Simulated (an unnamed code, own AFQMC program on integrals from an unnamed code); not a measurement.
**GeNH₂ (doublet): AFQMC on the coupled-cluster ladder at distance Ge1–N2 = 4.700 Å, cc-pVDZ**

How near does AFQMC come to the top of the ladder for GeNH₂ (doublet)?

Method: cc-pVDZ, frozen cores; program: unnamed code, Gaussian basis, and an in-house AFQMC program on its integrals; all values are calculated.

Plan: PBE (unrestricted); r2SCAN (unrestricted); PBE0 (unrestricted); B3LYP (unrestricted); wB97M-V (unrestricted); B2PLYP (unrestricted); CCSD(T) on UHF; CCSDT(Q) on UHF; Phaseless AFQMC, CISD trial on UHF; CCSD(T) on ROHF; CCSDT(Q) on ROHF; Phaseless AFQMC, CISD trial on ROHF.

1 further run of the same task is left out (it didn't finish).

## Step 1: The system

The geometry derives from a PBE0/def2-TZVP stationary point (not a proven minimum). One bond is set to the value named and the two fragments are kept rigid. No spin-orbit coupling is included. The filled d shell of Ge may be among the frozen orbitals whatever the setting's name suggests; the logs give the count.

4 atoms, charge 0, spin multiplicity 2.

Atoms are counted from 1 here; the program's logs count them from 0.

Bond lengths: Ge1–H3 1.581 Å, N2–H4 1.013 Å.

## Step 2: PBE (unrestricted)

File in.yaml:

```yaml
crystal:
  periodic: [false, false, false]
  atoms:
    - {symbol: Ge, position_ang: [0.000000, -0.524904, 2.341124]}
    - {symbol: N, position_ang: [0.000000, 0.160421, -2.308643]}
    - {symbol: H, position_ang: [0.000000, 0.911276, 3.002039]}
    - {symbol: H, position_ang: [0.000000, -0.546792, -3.034520]}
basis:
  gaussian: {orbitals: cc-pVDZ}
magnetization: {spin_polarized: true, initial_magnetization: 1}
hamiltonian: {xc: {name: PBE}}
output: {orbitals: {seedname: orbitals}}
```

Started as:

```sh
dft run in.yaml --threads 1 --pin off --events-out ev --progress --plain --max-ram 1382MiB
```

The log of the run:

```text
Functional definition: PBE
  name "PBE"
  cite "Perdew, Burke & Ernzerhof, Phys. Rev. Lett. 77, 3865 (1996) doi:10.1103/PhysRevLett.77.3865"
  parent pbe
  parameter kappa = 0.804
  parameter beta = 0.06672455060314922
  exchange = pbe_x(kappa = kappa, mu = beta*pi^2/3)
  correlation = pbe_c(beta = beta)
553 factors; integrals over basis functions are off by at most 1.2e-3 eV
mean field evaluation 1: about -57977.8033 eV, gradient 6.5e1 eV
mean field evaluation 2: about -57594.2814 eV, gradient 8.1e1 eV
mean field evaluation 4: about -57838.7136 eV, gradient 1.2e2 eV
mean field evaluation 8: about -58022.0289 eV, gradient 3.5e0 eV
mean field evaluation 16: about -58023.5649 eV, gradient 2.4e-1 eV
mean field evaluation 32: about -58023.5656 eV, gradient 3.4e-4 eV
mean field evaluation 64: about -58023.5654 eV, gradient 4.9e-2 eV
mean field evaluation 96: about -58023.5533 eV, gradient 3.5e-2 eV
mean field evaluation 128: about -58022.9381 eV, gradient 1.8e0 eV
mean field evaluation 160: about -58023.5308 eV, gradient 1.5e0 eV
mean field evaluation 192: about -58022.9772 eV, gradient 2.4e-2 eV
mean field -58023.56558104 eV, -2132.3267053180 hartree, gradient 6.2e-6 eV, S^2 1.751533; 18 other end points of the search recorded, 0 dependent functions left out
reference -58023.56561536 eV, -2132.3267065790 hartree; 21, 20 occupied and 30, 31 virtual orbitals, 553 factors
Total energy: -58023.56561536 eV, -2132.3267065790 hartree
```

It took 18 s on 1 thread of Arm Neoverse V2, shared host.

From the report: ⟨S²⟩ of the determinant 1.752 (pure doublet: 0.75). The determinant is far from a pure spin state, so its energy mixes those of several spin states (harmless only where they are near-degenerate, as at dissociation).

## Step 3: r2SCAN (unrestricted)

in.yaml: that of step 2 with these lines changed.

```diff
@@ -10,3 +10,2 @@
 magnetization: {spin_polarized: true, initial_magnetization: 1}
-hamiltonian: {xc: {name: PBE}}
-output: {orbitals: {seedname: orbitals}}
+hamiltonian: {xc: {name: r2SCAN}}
```

Same command.

The log of the run (excerpt; [...] marks lines left out):

```text
Functional definition: r2SCAN
  name "r2SCAN"
  cite "Furness, Kaplan, Ning, Perdew & Sun, J. Phys. Chem. Lett. 11, 8208 (2020) doi:10.1021/acs.jpclett.0c02405"
  cite "Furness, Kaplan, Ning, Perdew & Sun, J. Phys. Chem. Lett. 11, 9248 (2020) doi:10.1021/acs.jpclett.0c03077"
  parent r2scan
[...]
553 factors; integrals over basis functions are off by at most 1.2e-3 eV
[...]
mean field -58033.02316833 eV, -2132.6742652403 hartree, gradient 4.0e-6 eV, S^2 1.762152; 9 other end points of the search recorded, 0 dependent functions left out
reference -58033.02317927 eV, -2132.6742656422 hartree; 21, 20 occupied and 30, 31 virtual orbitals, 553 factors
Total energy: -58033.02317927 eV, -2132.6742656422 hartree
```

Wall time 23 s (1 thread of Arm Neoverse V2, shared host).

From the report: ⟨S²⟩ of the determinant 1.762 (pure doublet: 0.75). The determinant is far from a pure spin state, so its energy mixes those of several spin states (harmless only where they are near-degenerate, as at dissociation).

## Step 4: PBE0 (unrestricted)

in.yaml: that of step 3 with these lines changed.

```diff
@@ -10,2 +10,3 @@
 magnetization: {spin_polarized: true, initial_magnetization: 1}
-hamiltonian: {xc: {name: r2SCAN}}
+hamiltonian: {xc: {name: PBE0}}
+output: {orbitals: {seedname: orbitals}}
```

The command is unchanged.

The log of the run (excerpt; [...] marks lines left out):

```text
Functional definition: PBE0
  name "PBE0"
  cite "Adamo & Barone, J. Chem. Phys. 110, 6158 (1999) doi:10.1063/1.478522"
  cite "Perdew, Burke & Ernzerhof, Phys. Rev. Lett. 77, 3865 (1996) doi:10.1103/PhysRevLett.77.3865"
  parent pbe
[...]
553 factors; integrals over basis functions are off by at most 1.2e-3 eV
[...]
mean field -58025.35256620 eV, -2132.3923758112 hartree, gradient 2.8e-6 eV, S^2 1.758604; 9 other end points of the search recorded, 0 dependent functions left out
reference -58025.35259125 eV, -2132.3923767320 hartree; 21, 20 occupied and 30, 31 virtual orbitals, 553 factors
Total energy: -58025.35259125 eV, -2132.3923767320 hartree
```

Wall time 9 s (1 thread of Arm Neoverse V2, shared host).

From the report: ⟨S²⟩ of the determinant 1.759 (pure doublet: 0.75). The determinant is far from a pure spin state, so its energy mixes those of several spin states (harmless only where they are near-degenerate, as at dissociation).

## Step 5: B3LYP (unrestricted)

in.yaml: that of step 4 with these lines changed.

```diff
@@ -10,3 +10,2 @@
 magnetization: {spin_polarized: true, initial_magnetization: 1}
-hamiltonian: {xc: {name: PBE0}}
-output: {orbitals: {seedname: orbitals}}
+hamiltonian: {xc: {name: B3LYP}}
```

The command is unchanged.

The log of the run (excerpt; [...] marks lines left out):

```text
Functional definition: B3LYP
  name "B3LYP"
  cite "Stephens, Devlin, Chabalowski & Frisch, J. Phys. Chem. 98, 11623 (1994) doi:10.1021/j100096a001"
  cite "Becke, Phys. Rev. A 38, 3098 (1988) doi:10.1103/PhysRevA.38.3098"
  cite "Lee, Yang & Parr, Phys. Rev. B 37, 785 (1988) doi:10.1103/PhysRevB.37.785"
  cite "Vosko, Wilk & Nusair, Can. J. Phys. 58, 1200 (1980) doi:10.1139/p80-159"
[...]
553 factors; integrals over basis functions are off by at most 1.2e-3 eV
[...]
mean field -58035.63631852 eV, -2132.7702967384 hartree, gradient 2.6e-6 eV, S^2 1.756577; 9 other end points of the search recorded, 0 dependent functions left out
reference -58035.63654762 eV, -2132.7703051577 hartree; 21, 20 occupied and 30, 31 virtual orbitals, 553 factors
Total energy: -58035.63654762 eV, -2132.7703051577 hartree
```

It took 9 s on 1 thread of Arm Neoverse V2, shared host.

From the report: ⟨S²⟩ of the determinant 1.757 (pure doublet: 0.75). The determinant is far from a pure spin state, so its energy mixes those of several spin states (harmless only where they are near-degenerate, as at dissociation).

## Step 6: wB97M-V (unrestricted)

in.yaml: that of step 5 with these lines changed.

```diff
@@ -10,2 +10,3 @@
 magnetization: {spin_polarized: true, initial_magnetization: 1}
-hamiltonian: {xc: {name: B3LYP}}
+hamiltonian: {xc: {name: wB97M-V}}
+output: {orbitals: {seedname: orbitals}}
```

The command is unchanged.

The log of the run (excerpt; [...] marks lines left out):

```text
Functional definition: wB97M-V
  name "wB97M-V"
  cite "Mardirossian & Head-Gordon, J. Chem. Phys. 144, 214110 (2016) doi:10.1063/1.4952647"
  cite "Becke, J. Chem. Phys. 107, 8554 (1997) doi:10.1063/1.475007"
  cite "Vydrov & Van Voorhis, J. Chem. Phys. 133, 244103 (2010) doi:10.1063/1.3521275"
  # Of w^i u^j: cxij and so on, Table III.
[...]
  gx(w, u) = 1 - cx + cx01*u + cx10*w
  gss(w, u) = css00 + css04*u^4 + css10*w + css20*w^2 + css43*w^4*u^3
  gos(w, u) = cos00 + cos10*w + (cos20 + cos21*u)*w^2 + (cos60 + cos61*u)*w^6
[...]
      + integral(e_c_pw_mod_opposite_spin*gos(b97_w_opposite, b97_u_opposite)) + vv10(b, c)
553 factors; integrals over basis functions are off by at most 1.2e-3 eV
152 factors; integrals over basis functions are off by at most 1.0e-5 eV
[...]
mean field -58030.44251956 eV, -2132.5794281472 hartree, gradient 8.1e-6 eV, S^2 1.757181; 6 other end points of the search recorded, 0 dependent functions left out
reference -58030.44255560 eV, -2132.5794294715 hartree; 21, 20 occupied and 30, 31 virtual orbitals, 553 factors
Total energy: -58030.44255560 eV, -2132.5794294715 hartree
```

Wall time 82 s (1 thread of Arm Neoverse V2, shared host).

From the report: ⟨S²⟩ of the determinant 1.757 (pure doublet: 0.75). The determinant is far from a pure spin state, so its energy mixes those of several spin states (harmless only where they are near-degenerate, as at dissociation).

## Step 7: B2PLYP (unrestricted)

in.yaml: that of step 6 with these lines changed.

```diff
@@ -10,3 +10,3 @@
 magnetization: {spin_polarized: true, initial_magnetization: 1}
-hamiltonian: {xc: {name: wB97M-V}}
-output: {orbitals: {seedname: orbitals}}
+hamiltonian: {xc: {name: B2PLYP}}
+correlation: {electrons: outside_noble_gas}
```

Same command.

The log of the run (excerpt; [...] marks lines left out):

```text
Functional definition: B2PLYP
  name "B2PLYP"
  cite "Grimme, J. Chem. Phys. 124, 034108 (2006) doi:10.1063/1.2148954"
  cite "Becke, Phys. Rev. A 38, 3098 (1988) doi:10.1103/PhysRevA.38.3098"
  cite "Lee, Yang & Parr, Phys. Rev. B 37, 785 (1988) doi:10.1103/PhysRevB.37.785"
[...]
553 factors; integrals over basis functions are off by at most 1.2e-3 eV
[...]
mean field -58020.02373123 eV, -2132.1965447380 hartree, gradient 1.0e-8 eV, S^2 1.761631; 9 other end points of the search recorded, 0 dependent functions left out
15 core orbitals not correlated: weight in the atoms' cores, before any rotation towards them, 0.999 or more for the frozen orbitals, at most 0.000 for the correlated occupied ones
reference -58020.02387487 eV, -2132.1965500168 hartree; 6, 5 occupied and 30, 31 virtual orbitals, 553 factors
second order -5.49214175 eV of doubles, -0.00000000 eV of singles
Total energy: -58021.50675314 eV, -2132.2510447882 hartree
```

It took 11 s on 1 thread of Arm Neoverse V2, shared host.

From the report: ⟨S²⟩ of the determinant 1.762 (pure doublet: 0.75). The determinant is far from a pure spin state, so its energy mixes those of several spin states (harmless only where they are near-degenerate, as at dissociation).

## Step 8: CCSD(T) on UHF

in.yaml: that of step 7 with these lines changed.

```diff
@@ -10,3 +10,2 @@
 magnetization: {spin_polarized: true, initial_magnetization: 1}
-hamiltonian: {xc: {name: B2PLYP}}
-correlation: {electrons: outside_noble_gas}
+correlation: {method: ccsd_t, electrons: outside_noble_gas, hamiltonian_folder: ham}
```

Launched as before.

The log of the run (excerpt; [...] marks lines left out):

```text
Functional definition: HF
  name "HF"
  cite "Fock, Z. Phys. 61, 126 (1930) doi:10.1007/BF01340294"
  parent pbe
[...]
553 factors; integrals over basis functions are off by at most 1.2e-3 eV
[...]
mean field -57982.83745884 eV, -2130.8299744334 hartree, gradient 2.3e-6 eV, S^2 1.774507; 37 other end points of the search recorded, 0 dependent functions left out
determinant -57982.83745884 eV, -2130.8299744334 hartree, with singles and doubles -57988.41104708 eV, -2131.0348000236 hartree
determinant -57982.80303217 eV, -2130.8287092767 hartree, with singles and doubles -57988.38144510 eV, -2131.0337121707 hartree
determinant -57981.93823036 eV, -2130.7969283963 hartree, with singles and doubles -57987.77791857 eV, -2131.0115329800 hartree
determinant -57981.93793794 eV, -2130.7969176504 hartree, with singles and doubles -57987.78004656 eV, -2131.0116111820 hartree
[...]
determinant -57979.55179542 eV, -2130.7092285301 hartree, with singles and doubles -57985.33582950 eV, -2130.9217878617 hartree
determinant -57979.55177009 eV, -2130.7092275991 hartree, with singles and doubles -57985.34013250 eV, -2130.9219459943 hartree
determinant -57982.83745884 eV, -2130.8299744334 hartree, with singles and doubles -57988.41114575 eV, -2131.0348036496 hartree
determinant -57982.80303217 eV, -2130.8287092767 hartree, with singles and doubles -57988.38146787 eV, -2131.0337130076 hartree
15 core orbitals not correlated: weight in the atoms' cores, before any rotation towards them, 1.000 or more for the frozen orbitals, at most 0.000 for the correlated occupied ones
reference -57982.83745884 eV, -2130.8299744334 hartree; 6, 5 occupied and 30, 31 virtual orbitals, 553 factors
second order -4.46109811 eV of doubles, -0.00000000 eV of singles
cycle   1  -5.57368514 eV  change    1.8e-6 eV  update   2.1e-6
perturbative correction -0.07812398 eV, -0.0028710033 hartree
Total energy: -57988.48926796 eV, -2131.0376745877 hartree
```

Wall time 23 s (1 thread of Arm Neoverse V2, shared host).

From the report: ⟨S²⟩ of the determinant 1.775 (pure doublet: 0.75); correlation -5.6518 eV; T1 0.011; largest double amplitude 0.07. The determinant is far from a pure spin state, so its energy mixes those of several spin states (harmless only where they are near-degenerate, as at dissociation).

This run also writes the integrals to the folder ham.

## Step 9: CCSDT(Q) on UHF

in.yaml: that of step 8 with these lines changed.

```diff
@@ -10,2 +10,2 @@
 magnetization: {spin_polarized: true, initial_magnetization: 1}
-correlation: {method: ccsd_t, electrons: outside_noble_gas, hamiltonian_folder: ham}
+correlation: {method: ccsdt_q, electrons: outside_noble_gas}
```

Same command.

The log of the run (excerpt; [...] marks lines left out):

```text
Functional definition: HF
  name "HF"
  cite "Fock, Z. Phys. 61, 126 (1930) doi:10.1007/BF01340294"
  parent pbe
[...]
920 factors; integrals over basis functions are off by at most 1.7e-7 eV
[...]
mean field -57982.83750078 eV, -2130.8299759747 hartree, gradient 1.6e-6 eV, S^2 1.774507; 32 other end points of the search recorded, 0 dependent functions left out
determinant -57982.83750078 eV, -2130.8299759747 hartree, with singles and doubles -57988.41108874 eV, -2131.0348015543 hartree
determinant -57982.80308403 eV, -2130.8287111824 hartree, with singles and doubles -57988.38149525 eV, -2131.0337140138 hartree
determinant -57981.93827594 eV, -2130.7969300716 hartree, with singles and doubles -57987.77795510 eV, -2131.0115343223 hartree
determinant -57981.93798167 eV, -2130.7969192574 hartree, with singles and doubles -57987.78008075 eV, -2131.0116124387 hartree
[...]
determinant -57979.55184190 eV, -2130.7092302382 hartree, with singles and doubles -57985.34028539 eV, -2130.9219516129 hartree
determinant -57982.83750078 eV, -2130.8299759747 hartree, with singles and doubles -57988.41118741 eV, -2131.0348051806 hartree
determinant -57982.80308403 eV, -2130.8287111824 hartree, with singles and doubles -57988.38151790 eV, -2131.0337148460 hartree
15 core orbitals not correlated: weight in the atoms' cores, before any rotation towards them, 1.000 or more for the frozen orbitals, at most 0.000 for the correlated occupied ones
reference -57982.83750078 eV, -2130.8299759747 hartree; 6, 5 occupied and 30, 31 virtual orbitals, 920 factors
second order -4.46111402 eV of doubles, -0.00000000 eV of singles
cycle   1  -5.25389187 eV  change   -7.9e-1 eV  update   6.9e-2
[...]
cycle  30  -5.67082164 eV  change    8.6e-8 eV  update   1.1e-6
perturbative correction -0.00390659 eV, -0.0001435645 hartree
Total energy: -57988.51222900 eV, -2131.0385183905 hartree
```

It took 50 s on 1 thread of Arm Neoverse V2, shared host; peak memory 0.35 GiB.

From the report: ⟨S²⟩ of the determinant 1.775 (pure doublet: 0.75); correlation -5.6747 eV; T1 0.011; largest double amplitude 0.07. The determinant is far from a pure spin state, so its energy mixes those of several spin states (harmless only where they are near-degenerate, as at dissociation).

## Step 10: Phaseless AFQMC, CISD trial on UHF

It reads the integrals that the CCSD(T) run on this determinant wrote.

Started as:

```sh
afqmc ham --method phaseless --trial cisd --walkers 60 --populations 1 --least-time 40 --time-step 0.005 --steps-per-block 50 --equilibration-blocks 40 --max-blocks 300 --target-error 0.0008 --factor-cut 1e-05 --start spin_pure --seed 9193 --release-times 0.24,0.51,0.99,1.62,2.4 --release-step 0.03 --release-every 4 --taylor-order 6
```

The log of the run:

```text
orbitals 36  electrons 6 5  factors 243 of 553
reference energy -2130.82997443 Eh
CCSD correlation -0.20482941 Eh in 13 cycles, weight of the determinant in the CISD state 0.8950
energy of the start -2131.034045 Eh
 block  time / (1/Eh)  mean weight  energy / Eh
     1     0.250  0.9987  -2131.032066
     2     0.500  0.9997  -2131.033257
     3     0.750  1.0020  -2131.033937
     4     1.000  1.0004  -2131.034354
     5     1.250  1.0005  -2131.037285
     6     1.500  1.0011  -2131.035884
     7     1.750  0.9996  -2131.035784
     8     2.000  1.0015  -2131.035541
     9     2.250  1.0004  -2131.035206
    10     2.500  0.9985  -2131.034551
    11     2.750  0.9991  -2131.036825
    16     4.000  0.9988  -2131.036747
    21     5.250  1.0001  -2131.035131
    26     6.500  0.9989  -2131.038185
    31     7.750  0.9979  -2131.035503
    36     9.000  1.0004  -2131.037299
    41    10.250  1.0003  -2131.038800
    46    11.500  1.0015  -2131.039122
    51    12.750  1.0013  -2131.036790
    56    14.000  1.0004  -2131.038488
    61    15.250  1.0012  -2131.037114
    66    16.500  1.0008  -2131.041543
    71    17.750  0.9993  -2131.043029
    76    19.000  1.0008  -2131.039070
    81    20.250  0.9997  -2131.038285
    86    21.500  0.9966  -2131.038449
    91    22.750  0.9986  -2131.038697
    96    24.000  1.0008  -2131.040126
   101    25.250  1.0009  -2131.035675
   106    26.500  1.0004  -2131.034651
   111    27.750  0.9999  -2131.034429
   116    29.000  0.9995  -2131.040062
   121    30.250  1.0013  -2131.042103
   126    31.500  1.0005  -2131.042564
   131    32.750  1.0010  -2131.040724
   136    34.000  0.9994  -2131.035253
   141    35.250  1.0024  -2131.037116
   146    36.500  1.0008  -2131.035446
   151    37.750  0.9987  -2131.037812
   156    39.000  0.9998  -2131.038027
   161    40.250  0.9984  -2131.042076
   166    41.500  1.0027  -2131.041137
   171    42.750  1.0014  -2131.036220
   176    44.000  1.0005  -2131.043891
   181    45.250  1.0021  -2131.035835
   186    46.500  1.0015  -2131.038918
   191    47.750  0.9996  -2131.035865
   196    49.000  0.9966  -2131.035636
blocks merged  error / Eh  count
     1  0.000210  160
     2  0.000262  80
     4  0.000343  40
     8  0.000429  20
    16  0.000393  10
released: time / (1/Eh)  energy / Eh  error  mean overlap
  0.24  -2131.038608  0.000421  1.0083
  0.51  -2131.039467  0.000396  0.9817
  0.99  -2131.038850  0.000406  1.0019
  1.62  -2131.038833  0.000634  1.0044
  2.40  -2131.038672  0.000496  1.0150
energy -2131.038320 +/- 0.000429 Eh
```

Energy -57988.5068 ± 0.0117 eV. The run doesn't count as converged. Caveats: constraint bias not in the error; error not settled.

## Step 11: CCSD(T) on ROHF

in.yaml: that of step 9 with these lines changed.

```diff
@@ -9,3 +9,3 @@
   gaussian: {orbitals: cc-pVDZ}
-magnetization: {spin_polarized: true, initial_magnetization: 1}
-correlation: {method: ccsdt_q, electrons: outside_noble_gas}
+magnetization: {spin_polarized: false, initial_magnetization: 1}
+correlation: {method: ccsd_t, electrons: outside_noble_gas, hamiltonian_folder: ham}
```

Started as:

```sh
dft run in.yaml --threads 1 --pin off --events-out ev --progress --plain --max-ram 1382MiB
```

The log of the run (excerpt; [...] marks lines left out):

```text
Functional definition: HF
  name "HF"
  cite "Fock, Z. Phys. 61, 126 (1930) doi:10.1007/BF01340294"
  parent pbe
[...]
553 factors; integrals over basis functions are off by at most 1.2e-3 eV
[...]
mean field -57979.79370163 eV, -2130.7181184194 hartree, gradient 3.2e-9 eV, S^2 0.750000; 20 other end points of the search recorded, 0 dependent functions left out
[...]
determinant -57979.79370163 eV, -2130.7181184194 hartree, with singles and doubles -57986.15492651 eV, -2130.9518891217 hartree
determinant -57979.77795862 eV, -2130.7175398741 hartree, with singles and doubles -57986.14623237 eV, -2130.9515696181 hartree
determinant -57979.75999433 eV, -2130.7168796988 hartree, with singles and doubles -57986.12138709 eV, -2130.9506565708 hartree
determinant -57979.74122250 eV, -2130.7161898468 hartree, with singles and doubles -57986.12017333 eV, -2130.9506119659 hartree
[...]
determinant -57977.26503351 eV, -2130.6251915799 hartree, with singles and doubles -57986.30664506 eV, -2130.9574646757 hartree
determinant -57977.26503351 eV, -2130.6251915799 hartree, with singles and doubles -57988.39724928 eV, -2131.0342929638 hartree
unrestricted determinant -57982.83745884 eV, -2130.8299744334 hartree, S^2 1.7745
15 core orbitals not correlated: weight in the atoms' cores, before any rotation towards them, 1.000 or more for the frozen orbitals, at most 0.000 for the correlated occupied ones
reference -57977.26503351 eV, -2130.6251915799 hartree; 6, 5 occupied and 30, 31 virtual orbitals, 553 factors
second order -9.24231350 eV of doubles, -0.09801569 eV of singles
cycle   1  -7.07205813 eV  change    -1.8e0 eV  update   1.5e-1
[...]
cycle  43  -11.13221350 eV  change   -3.6e-6 eV  update   2.9e-6
perturbative correction -0.21693824 eV, -0.0079723333 hartree
WARN: these amplitudes may be one of several solutions (largest doubles amplitude 0.09, level shift 10.39 eV)
Total energy: -57988.61418525 eV, -2131.0422652134 hartree
```

It took 43 s on 1 thread of Arm Neoverse V2, shared host.

From the report: correlation -11.3492 eV; T1 0.336; largest double amplitude 0.09. The report flags that the cluster equations may have other roots.

This run also writes the integrals to the folder ham.

[end of part 1 of 2]
